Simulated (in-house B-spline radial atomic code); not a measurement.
# Sn: a fraction of an electron removed from 5p

Aim: the energy of Sn as a fraction of an electron is removed from 5p, to see how far it bends away from a straight line.

The numbers are computed with in-house B-spline radial atomic code version 1 (scalar-relativistic (spin-free one-electron X2C) PBE, spin-polarised, spherical fractional occupations, Fermi nucleus, basis-set limit), except any that are marked as measured or tabulated.

**What was measured.**

NIST Atomic Spectra Database reports: ionisation energy of Sn 7.34392 eV.

The runs below are set against these values where they give the same quantity.

### Step 1. The atom as given

- element: tin (Z = 50)
- charge: 0
- electrons: 50
- configuration: [Kr] 4d10 5s2 5p2
- Hamiltonian: scalar-relativistic (X2C)
- nucleus: Fermi, rms radius 4.652 fm

The outer shells:

[Kr] 4d10 5s2 5p2
```
[Kr] core
4d [↑↓][↑↓][↑↓][↑↓][↑↓]
5s [↑↓]
5p [↑ ][↑ ][  ]
```

Where spins are not typed, each open shell is filled with up spins first.

### Step 2. The start, at fraction 0

Input settings:

```ini
Z = 50
electrons = 50.0
configuration = [Kr] 4d10 5s2 5p2
hamiltonian = x2c
method = pbe,pbe
spin_polarised = True
nucleus = fermi
rms_radius = 4.6519
mass_number = 120
atomic_mass = 119.902202557
speed_of_light = 137.035999084
```

From the run's result record (rounded, not every field):

```text
{
  "status": "converged",
  "scf [iteration, energy, orbital gradient]": [
    [1, -6174.46773232, 0.452],
    [2, -6174.2473747, 0.227],
    [3, -6176.13858407, 0.0157],
    [4, -6176.14420141, 0.00422],
    [5, -6176.14441785, 0.00169],
    [6, -6176.1445124, 0.00108],
    [7, -6176.14455352, 6.58e-05],
    [8, -6176.1445536, 2.05e-05],
    [9, -6176.14455362, 3.29e-06],
    [10, -6176.14455362, 7.55e-08]
  ],
  "energy [hartree]": {"total": -6176.14455362, "kinetic": 6504.03012174, "nuclear": -14995.1871019, "coulomb": 2481.25376768, "xc": -166.241341196},
  "orbitals [hartree, bohr; first row names the columns]": [
    ["name", "occ", "eps", "<r>", "<r^2>", "<1/r>", "r_max"],
    ["1s up", 1.0, -1064.2399, 0.028476, 0.0011079, 55.499, 0.018083],
    ["1s down", 1.0, -1064.2388, 0.028475, 0.0011079, 55.5, 0.018083],
    ["2s up", 1.0, -160.67224, 0.12502, 0.018491, 12.582, 0.10601],
    ["2s down", 1.0, -160.67197, 0.12502, 0.018491, 12.582, 0.10601],
    ["2p up", 3.0, -144.32672, 0.10932, 0.014605, 11.702, 0.084644],
    ["2p down", 3.0, -144.32593, 0.10932, 0.014605, 11.702, 0.084645],
    ["3s up", 1.0, -31.008197, 0.33915, 0.13165, 4.4034, 0.30774],
    ["3s down", 1.0, -31.007296, 0.33914, 0.13165, 4.4034, 0.30774],
    ["3p up", 3.0, -25.655081, 0.33747, 0.13226, 4.1158, 0.301],
    ["3p down", 3.0, -25.654044, 0.33746, 0.13225, 4.1159, 0.301],
    ["3d up", 5.0, -17.371284, 0.31466, 0.11754, 3.8654, 0.25109],
    ["3d down", 5.0, -17.370364, 0.31465, 0.11754, 3.8655, 0.25109],
    ["4s up", 1.0, -4.90982, 0.8189, 0.75912, 1.716, 0.74619],
    ["4s down", 1.0, -4.9077201, 0.81884, 0.75889, 1.716, 0.74628],
    ["4p up", 3.0, -3.2905387, 0.88605, 0.89767, 1.5424, 0.78867],
    ["4p down", 3.0, -3.2882273, 0.8856, 0.89644, 1.5428, 0.78877],
    ["4d up", 5.0, -0.94608902, 1.1029, 1.4506, 1.2145, 0.88738],
    ["4d down", 5.0, -0.93996272, 1.0959, 1.4281, 1.2198, 0.88696],
    ["5s up", 1.0, -0.40270729, 2.4083, 6.6201, 0.53637, 2.0312],
    ["5s down", 1.0, -0.35884301, 2.3861, 6.52, 0.54451, 1.9999],
    ["5p up", 2.0, -0.15283341, 3.2047, 11.983, 0.39838, 2.5712]
  ],
  "sum_r [bohr^k]": {"-1": 305.2679, "1": 35.9633, "2": 60.75807}
}
```

Wall time 0.27 s (1 thread, shared host).

### Step 3. 0.04 electron removed from 5p

The settings differ from step 2 so:

```diff
@@ -1,4 +1,4 @@
 Z = 50
-electrons = 50.0
-configuration = [Kr] 4d10 5s2 5p2
+electrons = 49.96
+configuration = [Kr] 4d10 5s2 5p1.96
 hamiltonian = x2c
```

From the record:

```text
{
  "status": "converged",
  "iterations": 10,
  "energy [hartree]": {"total": -6176.1382649, "kinetic": 6504.02464345, "nuclear": -14994.6489498, "coulomb": 2480.71922278, "xc": -166.233181367},
  "orbitals [hartree, bohr; first row names the columns]": [
    ["name", "occ", "eps", "<r>"],
    ["1s up", 1.0, -1064.2507, 0.028476],
    ["1s down", 1.0, -1064.2496, 0.028475],
    ["2s up", 1.0, -160.683, 0.12502],
    ["2s down", 1.0, -160.68274, 0.12502],
    ["2p up", 3.0, -144.33748, 0.10932],
    ["2p down", 3.0, -144.3367, 0.10932],
    ["3s up", 1.0, -31.018947, 0.33915],
    ["3s down", 1.0, -31.018054, 0.33914],
    ["3p up", 3.0, -25.665831, 0.33747],
    ["3p down", 3.0, -25.664804, 0.33746],
    ["3d up", 5.0, -17.382033, 0.31466],
    ["3d down", 5.0, -17.381122, 0.31465],
    ["4s up", 1.0, -4.9205527, 0.8189],
    ["4s down", 1.0, -4.9184724, 0.81884],
    ["4p up", 3.0, -3.3012731, 0.88605],
    ["4p down", 3.0, -3.2989815, 0.88561],
    ["4d up", 5.0, -0.95679572, 1.1028],
    ["4d down", 5.0, -0.95071689, 1.0959],
    ["5s up", 1.0, -0.41248115, 2.4047],
    ["5s down", 1.0, -0.36905591, 2.383],
    ["5p up", 1.96, -0.16161506, 3.1888]
  ],
  "sum_r [bohr^k]": {"-1": 305.2572, "1": 35.79648, "2": 59.97199},
  "energy_minus_base [hartree]": 0.00628872493
}
```

It took 0.17 s on 1 thread, shared host.

energy_minus_base is the energy less that of the reference run.

### Step 4. 0.17 electron removed from 5p

The settings differ from step 3 so:

```diff
@@ -1,4 +1,4 @@
 Z = 50
-electrons = 49.96
-configuration = [Kr] 4d10 5s2 5p1.96
+electrons = 49.83
+configuration = [Kr] 4d10 5s2 5p1.83
 hamiltonian = x2c
```

From the record:

```text
{
  "status": "converged",
  "iterations": 10,
  "energy [hartree]": {"total": -6176.1153761, "kinetic": 6504.00443431, "nuclear": -14992.8601176, "coulomb": 2478.94636998, "xc": -166.20606278},
  "orbitals [hartree, bohr; first row names the columns]": [
    ["name", "occ", "eps", "<r>"],
    ["1s up", 1.0, -1064.2866, 0.028476],
    ["1s down", 1.0, -1064.2855, 0.028475],
    ["2s up", 1.0, -160.71876, 0.12502],
    ["2s down", 1.0, -160.71851, 0.12502],
    ["2p up", 3.0, -144.37325, 0.10932],
    ["2p down", 3.0, -144.3725, 0.10932],
    ["3s up", 1.0, -31.054664, 0.33915],
    ["3s down", 1.0, -31.053801, 0.33914],
    ["3p up", 3.0, -25.701547, 0.33747],
    ["3p down", 3.0, -25.700555, 0.33746],
    ["3d up", 5.0, -17.417747, 0.31466],
    ["3d down", 5.0, -17.416868, 0.31465],
    ["4s up", 1.0, -4.9562037, 0.81891],
    ["4s down", 1.0, -4.9541929, 0.81884],
    ["4p up", 3.0, -3.3369291, 0.88605],
    ["4p down", 3.0, -3.3347075, 0.88561],
    ["4d up", 5.0, -0.99234635, 1.1024],
    ["4d down", 5.0, -0.98643785, 1.0958],
    ["5s up", 1.0, -0.44477593, 2.3925],
    ["5s down", 1.0, -0.40288854, 2.3724],
    ["5p up", 1.83, -0.19064132, 3.1399]
  ],
  "sum_r [bohr^k]": {"-1": 305.2214, "1": 35.26715, "2": 57.54228},
  "energy_minus_base [hartree]": 0.0291775214
}
```

Wall time 0.17 s (1 thread, shared host).

### Step 5. 0.35 electron removed from 5p

The settings differ from step 4 so:

```diff
@@ -1,4 +1,4 @@
 Z = 50
-electrons = 49.83
-configuration = [Kr] 4d10 5s2 5p1.83
+electrons = 49.65
+configuration = [Kr] 4d10 5s2 5p1.65
 hamiltonian = x2c
```

From the record:

```text
{
  "status": "converged",
  "iterations": 10,
  "energy [hartree]": {"total": -6176.07736007, "kinetic": 6503.9702209, "nuclear": -14990.2876861, "coulomb": 2476.40725634, "xc": -166.16715119},
  "orbitals [hartree, bohr; first row names the columns]": [
    ["name", "occ", "eps", "<r>"],
    ["1s up", 1.0, -1064.3382, 0.028476],
    ["1s down", 1.0, -1064.3371, 0.028475],
    ["2s up", 1.0, -160.77016, 0.12502],
    ["2s down", 1.0, -160.76992, 0.12502],
    ["2p up", 3.0, -144.42466, 0.10932],
    ["2p down", 3.0, -144.42395, 0.10932],
    ["3s up", 1.0, -31.105982, 0.33915],
    ["3s down", 1.0, -31.105168, 0.33914],
    ["3p up", 3.0, -25.752864, 0.33747],
    ["3p down", 3.0, -25.751927, 0.33746],
    ["3d up", 5.0, -17.469061, 0.31466],
    ["3d down", 5.0, -17.468231, 0.31465],
    ["4s up", 1.0, -5.007406, 0.81891],
    ["4s down", 1.0, -5.0055064, 0.81884],
    ["4p up", 3.0, -3.3881361, 0.88603],
    ["4p down", 3.0, -3.3860275, 0.88562],
    ["4d up", 5.0, -1.0433673, 1.1019],
    ["4d down", 5.0, -1.0377369, 1.0956],
    ["5s up", 1.0, -0.49072725, 2.3754],
    ["5s down", 1.0, -0.45125301, 2.3574],
    ["5p up", 1.65, -0.23196902, 3.0777]
  ],
  "sum_r [bohr^k]": {"-1": 305.17, "1": 34.56317, "2": 54.45079},
  "energy_minus_base [hartree]": 0.0671935462
}
```

Wall time 0.17 s (1 thread, shared host).

### Step 6. 0.44 electron removed from 5p

The settings differ from step 5 so:

```diff
@@ -1,4 +1,4 @@
 Z = 50
-electrons = 49.65
-configuration = [Kr] 4d10 5s2 5p1.65
+electrons = 49.56
+configuration = [Kr] 4d10 5s2 5p1.56
 hamiltonian = x2c
```

From the record:

```text
{
  "status": "converged",
  "iterations": 10,
  "energy [hartree]": {"total": -6176.05553466, "kinetic": 6503.95032643, "nuclear": -14988.9620214, "coulomb": 2475.1033307, "xc": -166.147170413},
  "orbitals [hartree, bohr; first row names the columns]": [
    ["name", "occ", "eps", "<r>"],
    ["1s up", 1.0, -1064.3647, 0.028476],
    ["1s down", 1.0, -1064.3638, 0.028475],
    ["2s up", 1.0, -160.79663, 0.12502],
    ["2s down", 1.0, -160.7964, 0.12502],
    ["2p up", 3.0, -144.45114, 0.10932],
    ["2p down", 3.0, -144.45046, 0.10932],
    ["3s up", 1.0, -31.132408, 0.33915],
    ["3s down", 1.0, -31.131621, 0.33914],
    ["3p up", 3.0, -25.779289, 0.33747],
    ["3p down", 3.0, -25.778383, 0.33746],
    ["3d up", 5.0, -17.495485, 0.31466],
    ["3d down", 5.0, -17.494683, 0.31465],
    ["4s up", 1.0, -5.0337628, 0.81891],
    ["4s down", 1.0, -5.0319254, 0.81884],
    ["4p up", 3.0, -3.4144941, 0.88603],
    ["4p down", 3.0, -3.4124491, 0.88562],
    ["4d up", 5.0, -1.0696138, 1.1015],
    ["4d down", 5.0, -1.0641418, 1.0954],
    ["5s up", 1.0, -0.51419588, 2.3667],
    ["5s down", 1.0, -0.47605411, 2.3498],
    ["5p up", 1.56, -0.25308842, 3.0487]
  ],
  "sum_r [bohr^k]": {"-1": 305.1435, "1": 34.22235, "2": 53.00652},
  "energy_minus_base [hartree]": 0.0890189559
}
```

Wall time 0.17 s (1 thread, shared host).

### Step 7. 0.5 electron removed from 5p

The settings differ from step 6 so:

```diff
@@ -1,4 +1,4 @@
 Z = 50
-electrons = 49.56
-configuration = [Kr] 4d10 5s2 5p1.56
+electrons = 49.5
+configuration = [Kr] 4d10 5s2 5p1.5
 hamiltonian = x2c
```

From the record:

```text
{
  "status": "converged",
  "iterations": 10,
  "energy [hartree]": {"total": -6176.0399229, "kinetic": 6503.93600931, "nuclear": -14988.064217, "coulomb": 2474.22195952, "xc": -166.133674783},
  "orbitals [hartree, bohr; first row names the columns]": [
    ["name", "occ", "eps", "<r>"],
    ["1s up", 1.0, -1064.3827, 0.028475],
    ["1s down", 1.0, -1064.3818, 0.028475],
    ["2s up", 1.0, -160.81455, 0.12502],
    ["2s down", 1.0, -160.81433, 0.12502],
    ["2p up", 3.0, -144.46907, 0.10932],
    ["2p down", 3.0, -144.4684, 0.10932],
    ["3s up", 1.0, -31.150298, 0.33915],
    ["3s down", 1.0, -31.149529, 0.33914],
    ["3p up", 3.0, -25.797177, 0.33746],
    ["3p down", 3.0, -25.796294, 0.33746],
    ["3d up", 5.0, -17.513372, 0.31466],
    ["3d down", 5.0, -17.51259, 0.31465],
    ["4s up", 1.0, -5.0516017, 0.81891],
    ["4s down", 1.0, -5.0498082, 0.81884],
    ["4p up", 3.0, -3.4323332, 0.88602],
    ["4p down", 3.0, -3.4303335, 0.88562],
    ["4d up", 5.0, -1.0873715, 1.1013],
    ["4d down", 5.0, -1.0820124, 1.0953],
    ["5s up", 1.0, -0.53001194, 2.3608],
    ["5s down", 1.0, -0.49280596, 2.3447],
    ["5p up", 1.5, -0.26732575, 3.03]
  ],
  "sum_r [bohr^k]": {"-1": 305.1256, "1": 33.99892, "2": 52.077},
  "energy_minus_base [hartree]": 0.104630717
}
```

Wall time 0.17 s (1 thread, shared host).

### Step 8. 0.64 electron removed from 5p

The settings differ from step 7 so:

```diff
@@ -1,4 +1,4 @@
 Z = 50
-electrons = 49.5
-configuration = [Kr] 4d10 5s2 5p1.5
+electrons = 49.36
+configuration = [Kr] 4d10 5s2 5p1.36
 hamiltonian = x2c
```

From the record:

```text
{
  "status": "converged",
  "iterations": 10,
  "energy [hartree]": {"total": -6176.0001468, "kinetic": 6503.89927289, "nuclear": -14985.9271166, "coulomb": 2472.12938661, "xc": -166.101689679},
  "orbitals [hartree, bohr; first row names the columns]": [
    ["name", "occ", "eps", "<r>"],
    ["1s up", 1.0, -1064.4256, 0.028475],
    ["1s down", 1.0, -1064.4247, 0.028475],
    ["2s up", 1.0, -160.85719, 0.12502],
    ["2s down", 1.0, -160.85699, 0.12502],
    ["2p up", 3.0, -144.51172, 0.10932],
    ["2p down", 3.0, -144.5111, 0.10932],
    ["3s up", 1.0, -31.192856, 0.33915],
    ["3s down", 1.0, -31.192136, 0.33914],
    ["3p up", 3.0, -25.839734, 0.33746],
    ["3p down", 3.0, -25.838906, 0.33746],
    ["3d up", 5.0, -17.555926, 0.31466],
    ["3d down", 5.0, -17.555193, 0.31465],
    ["4s up", 1.0, -5.094029, 0.81891],
    ["4s down", 1.0, -5.0923457, 0.81884],
    ["4p up", 3.0, -3.4747596, 0.88601],
    ["4p down", 3.0, -3.4728741, 0.88562],
    ["4d up", 5.0, -1.1295845, 1.1007],
    ["4d down", 5.0, -1.124513, 1.0951],
    ["5s up", 1.0, -0.56741561, 2.3472],
    ["5s down", 1.0, -0.53254358, 2.3328],
    ["5p up", 1.36, -0.30100972, 2.9885]
  ],
  "sum_r [bohr^k]": {"-1": 305.0829, "1": 33.48846, "2": 50.00217},
  "energy_minus_base [hartree]": 0.144406822
}
```

It took 0.17 s on 1 thread, shared host.

### Step 9. 0.85 electron removed from 5p

The settings differ from step 8 so:

```diff
@@ -1,4 +1,4 @@
 Z = 50
-electrons = 49.36
-configuration = [Kr] 4d10 5s2 5p1.36
+electrons = 49.15
+configuration = [Kr] 4d10 5s2 5p1.15
 hamiltonian = x2c
```

From the record:

```text
{
  "status": "converged",
  "iterations": 10,
  "energy [hartree]": {"total": -6175.93153401, "kinetic": 6503.8352382, "nuclear": -14982.615286, "coulomb": 2468.90109839, "xc": -166.052584612},
  "orbitals [hartree, bohr; first row names the columns]": [
    ["name", "occ", "eps", "<r>"],
    ["1s up", 1.0, -1064.492, 0.028475],
    ["1s down", 1.0, -1064.4912, 0.028475],
    ["2s up", 1.0, -160.92322, 0.12502],
    ["2s down", 1.0, -160.92304, 0.12502],
    ["2p up", 3.0, -144.57777, 0.10932],
    ["2p down", 3.0, -144.57722, 0.10932],
    ["3s up", 1.0, -31.258742, 0.33915],
    ["3s down", 1.0, -31.258103, 0.33914],
    ["3p up", 3.0, -25.905618, 0.33746],
    ["3p down", 3.0, -25.904882, 0.33746],
    ["3d up", 5.0, -17.621803, 0.31466],
    ["3d down", 5.0, -17.621154, 0.31465],
    ["4s up", 1.0, -5.1596807, 0.81891],
    ["4s down", 1.0, -5.1581834, 0.81884],
    ["4p up", 3.0, -3.5404046, 0.88598],
    ["4p down", 3.0, -3.5387143, 0.88562],
    ["4d up", 5.0, -1.194845, 1.0997],
    ["4d down", 5.0, -1.1902715, 1.0947],
    ["5s up", 1.0, -0.62472995, 2.3267],
    ["5s down", 1.0, -0.59376537, 2.3147],
    ["5p up", 1.15, -0.35265969, 2.9307]
  ],
  "sum_r [bohr^k]": {"-1": 305.0167, "1": 32.74874, "2": 47.10742},
  "energy_minus_base [hartree]": 0.213019607
}
```

It took 0.17 s on 1 thread, shared host.

### Step 10. 0.96 electron removed from 5p

The settings differ from step 9 so:

```diff
@@ -1,4 +1,4 @@
 Z = 50
-electrons = 49.15
-configuration = [Kr] 4d10 5s2 5p1.15
+electrons = 49.04
+configuration = [Kr] 4d10 5s2 5p1.04
 hamiltonian = x2c
```

From the record:

```text
{
  "status": "converged",
  "iterations": 10,
  "energy [hartree]": {"total": -6175.89122928, "kinetic": 6503.79732581, "nuclear": -14980.8318985, "coulomb": 2467.16975451, "xc": -166.026411085},
  "orbitals [hartree, bohr; first row names the columns]": [
    ["name", "occ", "eps", "<r>"],
    ["1s up", 1.0, -1064.5277, 0.028475],
    ["1s down", 1.0, -1064.527, 0.028475],
    ["2s up", 1.0, -160.95876, 0.12502],
    ["2s down", 1.0, -160.95859, 0.12502],
    ["2p up", 3.0, -144.61332, 0.10932],
    ["2p down", 3.0, -144.61281, 0.10932],
    ["3s up", 1.0, -31.294188, 0.33914],
    ["3s down", 1.0, -31.293595, 0.33914],
    ["3p up", 3.0, -25.941062, 0.33746],
    ["3p down", 3.0, -25.94038, 0.33746],
    ["3d up", 5.0, -17.657245, 0.31466],
    ["3d down", 5.0, -17.656644, 0.31465],
    ["4s up", 1.0, -5.1949857, 0.8189],
    ["4s down", 1.0, -5.193596, 0.81884],
    ["4p up", 3.0, -3.5757034, 0.88596],
    ["4p down", 3.0, -3.5741273, 0.88562],
    ["4d up", 5.0, -1.2299094, 1.0991],
    ["4d down", 5.0, -1.225631, 1.0945],
    ["5s up", 1.0, -0.65528037, 2.3159],
    ["5s down", 1.0, -0.62656411, 2.3052],
    ["5p up", 1.04, -0.38020724, 2.9024]
  ],
  "sum_r [bohr^k]": {"-1": 304.981, "1": 32.37248, "2": 45.68214},
  "energy_minus_base [hartree]": 0.253324338
}
```

Run time: 0.17 s. Hardware: 1 thread, shared host.

### Step 11. 1 electron removed from 5p

The settings differ from step 10 so:

```diff
@@ -1,4 +1,4 @@
 Z = 50
-electrons = 49.04
-configuration = [Kr] 4d10 5s2 5p1.04
+electrons = 49.0
+configuration = [Kr] 4d10 5s2 5p1
 hamiltonian = x2c
```

From the record:

```text
{
  "status": "converged",
  "iterations": 10,
  "energy [hartree]": {"total": -6175.87581921, "kinetic": 6503.78278297, "nuclear": -14980.1753748, "coulomb": 2466.53360035, "xc": -166.016827682},
  "orbitals [hartree, bohr; first row names the columns]": [
    ["name", "occ", "eps", "<r>"],
    ["1s up", 1.0, -1064.5409, 0.028475],
    ["1s down", 1.0, -1064.5401, 0.028475],
    ["2s up", 1.0, -160.97183, 0.12502],
    ["2s down", 1.0, -160.97167, 0.12502],
    ["2p up", 3.0, -144.6264, 0.10932],
    ["2p down", 3.0, -144.6259, 0.10932],
    ["3s up", 1.0, -31.307231, 0.33914],
    ["3s down", 1.0, -31.306656, 0.33914],
    ["3p up", 3.0, -25.954105, 0.33746],
    ["3p down", 3.0, -25.953443, 0.33746],
    ["3d up", 5.0, -17.670286, 0.31466],
    ["3d down", 5.0, -17.669703, 0.31465],
    ["4s up", 1.0, -5.2079745, 0.8189],
    ["4s down", 1.0, -5.2066256, 0.81884],
    ["4p up", 3.0, -3.5886892, 0.88595],
    ["4p down", 3.0, -3.5871569, 0.88562],
    ["4d up", 5.0, -1.2428041, 1.0989],
    ["4d down", 5.0, -1.2386392, 1.0944],
    ["5s up", 1.0, -0.66647354, 2.312],
    ["5s down", 1.0, -0.63861018, 2.3018],
    ["5p up", 1.0, -0.39030297, 2.8924]
  ],
  "sum_r [bohr^k]": {"-1": 304.9679, "1": 32.23743, "2": 45.17789},
  "energy_minus_base [hartree]": 0.268734407
}
```

It took 0.17 s on 1 thread, shared host.

### Step 12. Results

| fraction | energy change (eV) | less the straight line (eV) | level 5p up (eV) | sum of <r²> (bohr²) |
| --- | --- | --- | --- | --- |
| 0 | 0.0000 | 0.0000 | -4.159 | 60.758 |
| 0.04 | 0.1711 | -0.1214 | -4.398 | 59.972 |
| 0.17 | 0.7940 | -0.4492 | -5.188 | 57.542 |
| 0.35 | 1.8284 | -0.7310 | -6.312 | 54.451 |
| 0.44 | 2.4223 | -0.7952 | -6.887 | 53.007 |
| 0.5 | 2.8471 | -0.8092 | -7.274 | 52.077 |
| 0.64 | 3.9295 | -0.7506 | -8.191 | 50.002 |
| 0.85 | 5.7966 | -0.4192 | -9.596 | 47.107 |
| 0.96 | 6.8933 | -0.1268 | -10.346 | 45.682 |
| 1 | 7.3126 | 0.0000 | -10.621 | 45.178 |

From fraction 0 to 1 the energy changes by 7.313 eV. It sags under the straight line by up to 0.81 eV (at 0.5); exact theory is straight between whole electron numbers, so this convex bend is an error (delocalisation) that favours fractional charges. Slater's transition state, the slope from the orbital energy at fraction 0.5 (Janak's theorem), gives 7.274 eV for the whole step. The tabulated ionisation energy is 7.34392 ± 1.2e-05 eV (measured; NIST Atomic Spectra Database), so the whole step is off by -0.03 eV, and minus the highest level at fraction 0 (4.159 eV) by -3.19 eV. Spin-orbit coupling is left out. Open shells are averaged (over orientations, and over spins where the run is restricted), while tables refer to the lowest levels.
